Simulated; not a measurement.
**CHGaSi (triplet): wave-function methods side by side at distance Ga2–Si3 = 3.680 Å, cc-pVDZ**

How much of the correlation energy of CHGaSi (triplet) does each wave-function method recover here?

Program: an electronic-structure code, Gaussian basis. Level of theory: cc-pVDZ, core rule «outside noble gas», up to 20 orbitals frozen. These are calculated values, not measurements.

To be run: UHF; CCSD(T) on ROHF; CCSD(T) on UHF; BCCD(T) on ROHF; CISD; CCSDT(Q) on ROHF; CCSDT(Q) on UHF; CASSCF and MRCISD+Q, 4 electrons in 4 orbitals; CASSCF and NEVPT2, 4 electrons in 4 orbitals.

30 further runs of the same task are left out: 2 for a mislabelled method, 2 for a known fault of the program, 19 that didn't finish, 7 set aside as unsound or not needed.

**1. The system**

The geometry derives from a PBE0/def2-TZVP stationary point (not a proven minimum). One bond is set to the value named and the two fragments are kept rigid. No spin-orbit coupling is included. The filled d shell of Ga may be among the frozen orbitals whatever the setting's name suggests; the logs give the count.

4 atoms, charge 0, spin multiplicity 3.

Atoms are counted from 1 here; the program's logs count them from 0.

Bond lengths: C1–Ga2 1.917 Å, Si3–H4 1.540 Å.

Geometry (Å):

```xyz
4
charge 0, multiplicity 3
C     0.0000   -0.3007    3.2251
Ga    0.0000   -0.3252    1.3081
Si    0.0000   -0.4499   -2.3698
H     0.0000    1.0758   -2.1634
```

In the tables R marks a restricted open-shell determinant and U an unrestricted one; 'pair' is the active space of 4 electrons in 4 orbitals; energies count from the table's Hartree-Fock row.

**2. UHF**

Input file in.yaml:

```yaml
crystal:
  periodic: [false, false, false]
  atoms:
    - {symbol: C, position_ang: [0.000000, -0.300731, 3.225074]}
    - {symbol: Ga, position_ang: [0.000000, -0.325154, 1.308111]}
    - {symbol: Si, position_ang: [0.000000, -0.449908, -2.369774]}
    - {symbol: H, position_ang: [0.000000, 1.075793, -2.163411]}
basis:
  gaussian: {orbitals: cc-pVDZ}
magnetization: {spin_polarized: true, initial_magnetization: 2}
hamiltonian: {xc: hf}
output: {orbitals: {seedname: orbitals}}
```

The run is started by

```
$ dft run in.yaml --threads 1 --pin off --events-out ev --progress --plain --max-ram 2393MiB
```

What it wrote:

```text
Functional definition: HF
  name "HF"
  cite "Fock, Z. Phys. 61, 126 (1930) doi:10.1007/BF01340294"
  parent pbe
  exchange = exact_x
  correlation = 0
686 factors; integrals over basis functions are off by at most 1.3e-3 eV
mean field evaluation 1: about -61228.0339 eV, gradient 2.1e1 eV
mean field evaluation 2: about -61228.0384 eV, gradient 2.1e1 eV
mean field evaluation 4: about -61231.6925 eV, gradient 8.3e0 eV
mean field evaluation 8: about -61234.2767 eV, gradient 2.2e0 eV
mean field evaluation 16: about -61234.7294 eV, gradient 1.2e-5 eV
mean field evaluation 32: about -61236.2327 eV, gradient 2.1e-6 eV
mean field evaluation 64: about -61236.0212 eV, gradient 1.2e0 eV
mean field evaluation 96: about -61234.9687 eV, gradient 5.0e0 eV
mean field evaluation 128: about -61226.0646 eV, gradient 8.1e0 eV
mean field evaluation 160: about -61234.7507 eV, gradient 5.1e-1 eV
mean field evaluation 192: about -61233.4144 eV, gradient 6.8e-1 eV
mean field evaluation 224: about -61235.9741 eV, gradient 1.2e-1 eV
mean field evaluation 256: about -61232.4838 eV, gradient 9.1e-1 eV
mean field evaluation 288: about -61234.7294 eV, gradient 4.7e-5 eV
mean field evaluation 320: about -61235.3406 eV, gradient 1.2e-1 eV
mean field -61236.23274524 eV, -2250.3900459781 hartree, gradient 3.3e-6 eV, S^2 3.041095; 11 other end points of the search recorded, 0 dependent functions left out
reference -61236.23274524 eV, -2250.3900459781 hartree; 27, 25 occupied and 37, 39 virtual orbitals, 686 factors
Total energy: -61236.23274524 eV, -2250.3900459781 hartree
```

Run time: 13 s. Hardware: 1 thread of Arm Neoverse V2, shared host.

From the report: ⟨S²⟩ of the determinant 3.041 (pure triplet: 2.00). The determinant is far from a pure spin state, so its energy mixes those of several spin states (harmless only where they are near-degenerate, as at dissociation).

**3. CCSD(T) on ROHF**

Changes to in.yaml since step 2:

```diff
@@ -9,4 +9,4 @@
   gaussian: {orbitals: cc-pVDZ}
-magnetization: {spin_polarized: true, initial_magnetization: 2}
-hamiltonian: {xc: hf}
-output: {orbitals: {seedname: orbitals}}
+magnetization: {spin_polarized: false, initial_magnetization: 2}
+correlation: {method: ccsd_t, electrons: outside_noble_gas}
+output: {forces: true}
```

Launched as before.

What it wrote, cut to the lines that bear on the results:

```text
Functional definition: HF
  name "HF"
  cite "Fock, Z. Phys. 61, 126 (1930) doi:10.1007/BF01340294"
  parent pbe
[...]
686 factors; integrals over basis functions are off by at most 1.3e-3 eV
[...]
mean field -61233.98544243 eV, -2250.3074591232 hartree, gradient 1.8e-6 eV, S^2 2.000000; 41 other end points of the search recorded, 0 dependent functions left out
[...]
determinant -61233.98544243 eV, -2250.3074591232 hartree, with singles and doubles -61241.75959791 eV, -2250.5931540678 hartree
determinant -61233.94259310 eV, -2250.3058844394 hartree, with singles and doubles -61240.59906351 eV, -2250.5505052151 hartree
determinant -61233.94017441 eV, -2250.3057955542 hartree, with singles and doubles -61240.58967546 eV, -2250.5501602106 hartree
determinant -61233.52588847 eV, -2250.2905708266 hartree, with singles and doubles -61240.62081716 eV, -2250.5513046468 hartree
[...]
reference -61233.98544243 eV, -2250.3074591232 hartree; 7, 5 occupied and 37, 39 virtual orbitals, 686 factors
second order -6.16421905 eV of doubles, -0.07281203 eV of singles
cycle   1  -6.96359363 eV  change   -9.2e-1 eV  update   1.5e-1
[...]
cycle  30  -8.02131583 eV  change   -1.7e-8 eV  update   2.4e-7
perturbative correction -0.49714538 eV, -0.0182697557 hartree
WARN: these amplitudes may be one of several solutions (largest doubles amplitude 0.23, level shift 0.61 eV)
[...]
Total energy: -61242.50390363 eV, -2250.6205067985 hartree
Atom 0 at     0.000000    -0.300731     3.225074 Å, force    -0.000000     0.015654     1.743107 eV/Å
Atom 1 at     0.000000    -0.325154     1.308111 Å, force    -0.000000    -0.012012    -1.813080 eV/Å
Atom 2 at     0.000000    -0.449908    -2.369774 Å, force    -0.000000    -0.022175     0.061198 eV/Å
Atom 3 at     0.000000     1.075793    -2.163411 Å, force     0.000000     0.018533     0.008775 eV/Å
Dipole moment:    -0.000000     0.007677    -0.408287 e Å
```

Run time: 1.8 min. Hardware: 1 thread of Arm Neoverse V2, shared host.

From the report: correlation -8.5185 eV; T1 0.141; largest double amplitude 0.23. The report flags that the cluster equations may have other roots.

**4. CCSD(T) on UHF**

Changes to in.yaml since step 3:

```diff
@@ -9,3 +9,3 @@
   gaussian: {orbitals: cc-pVDZ}
-magnetization: {spin_polarized: false, initial_magnetization: 2}
+magnetization: {spin_polarized: true, initial_magnetization: 2}
 correlation: {method: ccsd_t, electrons: outside_noble_gas}
```

Launched as before.

What it wrote, cut to the lines that bear on the results:

```text
Functional definition: HF
  name "HF"
  cite "Fock, Z. Phys. 61, 126 (1930) doi:10.1007/BF01340294"
  parent pbe
[...]
686 factors; integrals over basis functions are off by at most 1.3e-3 eV
[...]
mean field -61236.23274524 eV, -2250.3900459781 hartree, gradient 3.3e-6 eV, S^2 3.041095; 42 other end points of the search recorded, 0 dependent functions left out
determinant -61236.23274524 eV, -2250.3900459781 hartree, with singles and doubles -61242.34017332 eV, -2250.6144898203 hartree
determinant -61235.97491508 eV, -2250.3805708944 hartree, with singles and doubles -61242.24384368 eV, -2250.6109497713 hartree
determinant -61235.34076872 eV, -2250.3572664457 hartree, with singles and doubles -61241.50208619 eV, -2250.5836906864 hartree
determinant -61235.34048334 eV, -2250.3572559583 hartree, with singles and doubles -61241.49719415 eV, -2250.5835109073 hartree
[...]
20 core orbitals not correlated: weight in the atoms' cores, before any rotation towards them, 0.989 or more for the frozen orbitals, at most 0.009 for the correlated occupied ones
reference -61236.23274524 eV, -2250.3900459781 hartree; 7, 5 occupied and 37, 39 virtual orbitals, 686 factors
second order -4.63087401 eV of doubles, -0.00000000 eV of singles
cycle   1  -6.11361045 eV  change    1.1e-6 eV  update   4.8e-6
[...]
cycle  10  -6.11361080 eV  change    2.8e-8 eV  update   8.5e-8
perturbative correction -0.18267878 eV, -0.0067133212 hartree
[...]
Total energy: -61242.52903482 eV, -2250.6214303524 hartree
Atom 0 at     0.000000    -0.300731     3.225074 Å, force     0.000000     0.021295     1.625852 eV/Å
Atom 1 at     0.000000    -0.325154     1.308111 Å, force    -0.000000    -0.027779    -1.893054 eV/Å
Atom 2 at     0.000000    -0.449908    -2.369774 Å, force    -0.000000    -0.019760     0.256703 eV/Å
Atom 3 at     0.000000     1.075793    -2.163411 Å, force     0.000000     0.026244     0.010498 eV/Å
Dipole moment:     0.000000     0.024134    -0.106270 e Å
```

Wall time 76 s (1 thread of Arm Neoverse V2, shared host).

From the report: ⟨S²⟩ of the determinant 3.041 (pure triplet: 2.00); correlation -6.2963 eV; T1 0.039; largest double amplitude 0.06. The determinant is far from a pure spin state, so its energy mixes those of several spin states (harmless only where they are near-degenerate, as at dissociation).

**5. BCCD(T) on ROHF**

Changes to in.yaml since step 4:

```diff
@@ -9,4 +9,3 @@
   gaussian: {orbitals: cc-pVDZ}
-magnetization: {spin_polarized: true, initial_magnetization: 2}
-correlation: {method: ccsd_t, electrons: outside_noble_gas}
-output: {forces: true}
+magnetization: {spin_polarized: false, initial_magnetization: 2}
+correlation: {method: bccd_t, electrons: outside_noble_gas}
```

Launched as before.

What it wrote, cut to the lines that bear on the results:

```text
Functional definition: HF
  name "HF"
  cite "Fock, Z. Phys. 61, 126 (1930) doi:10.1007/BF01340294"
  parent pbe
[...]
686 factors; integrals over basis functions are off by at most 1.3e-3 eV
[...]
mean field -61233.98544243 eV, -2250.3074591232 hartree, gradient 1.8e-6 eV, S^2 2.000000; 41 other end points of the search recorded, 0 dependent functions left out
[...]
determinant -61233.98544243 eV, -2250.3074591232 hartree, with singles and doubles -61241.75959791 eV, -2250.5931540678 hartree
determinant -61233.94259310 eV, -2250.3058844394 hartree, with singles and doubles -61240.59906351 eV, -2250.5505052151 hartree
determinant -61233.94017441 eV, -2250.3057955542 hartree, with singles and doubles -61240.58967546 eV, -2250.5501602106 hartree
determinant -61233.52588847 eV, -2250.2905708266 hartree, with singles and doubles -61240.62081716 eV, -2250.5513046468 hartree
[...]
determinant -61230.48999054 eV, -2250.1790036355 hartree, with singles and doubles -61238.49265124 eV, -2250.4730959920 hartree
determinant -61233.98544243 eV, -2250.3074591232 hartree, with singles and doubles -61242.00675246 eV, -2250.6022368296 hartree
unrestricted determinant -61236.23274524 eV, -2250.3900459781 hartree, S^2 3.0411
20 core orbitals not correlated: weight in the atoms' cores, before any rotation towards them, 0.995 or more for the frozen orbitals, at most 0.005 for the correlated occupied ones
reference -61233.98544243 eV, -2250.3074591232 hartree; 7, 5 occupied and 37, 39 virtual orbitals, 686 factors
second order -6.16421905 eV of doubles, -0.07281203 eV of singles
cycle   1  -7.98241489 eV  change    3.9e-2 eV  update   1.4e-1
[...]
cycle  20  -8.22932608 eV  change   -3.2e-6 eV  update   8.6e-6
perturbative correction -0.23606236 eV, -0.0086751317 hartree
WARN: these amplitudes may be one of several solutions (largest doubles amplitude 0.06, level shift 0.61 eV)
Total energy: -61242.45083087 eV, -2250.6185564103 hartree
```

It took 1.7 min on 1 thread of Arm Neoverse V2, shared host.

From the report: correlation -8.4654 eV; largest double amplitude 0.06. The report flags that the cluster equations may have other roots.

**6. CISD**

Changes to in.yaml since step 5:

```diff
@@ -10,2 +10,2 @@
 magnetization: {spin_polarized: false, initial_magnetization: 2}
-correlation: {method: bccd_t, electrons: outside_noble_gas}
+correlation: {active_space: {ras: {orbitals: [5, 2, 37], electrons: 12, max_holes: 2, max_particles: 2}, fixed_orbitals: true}}
```

Launched as before.

What it wrote, cut to the lines that bear on the results:

```text
Functional definition: HF
  name "HF"
  cite "Fock, Z. Phys. 61, 126 (1930) doi:10.1007/BF01340294"
  parent pbe
[...]
686 factors; integrals over basis functions are off by at most 1.3e-3 eV
[...]
mean field -61233.98544243 eV, -2250.3074591232 hartree, gradient 1.8e-6 eV, S^2 2.000000; 31 other end points of the search recorded, 0 dependent functions left out
reference -61233.98544243 eV, -2250.3074591232 hartree; 27, 25 occupied and 37, 39 virtual orbitals, 686 factors
state -61240.64162484 eV, -2250.5520693152 hartree
Total energy: -61240.64162484 eV, -2250.5520693152 hartree
```

Wall time 30 s (1 thread of Arm Neoverse V2, shared host).

From the report: 153,386 determinants.

[end of part 1 of 2]
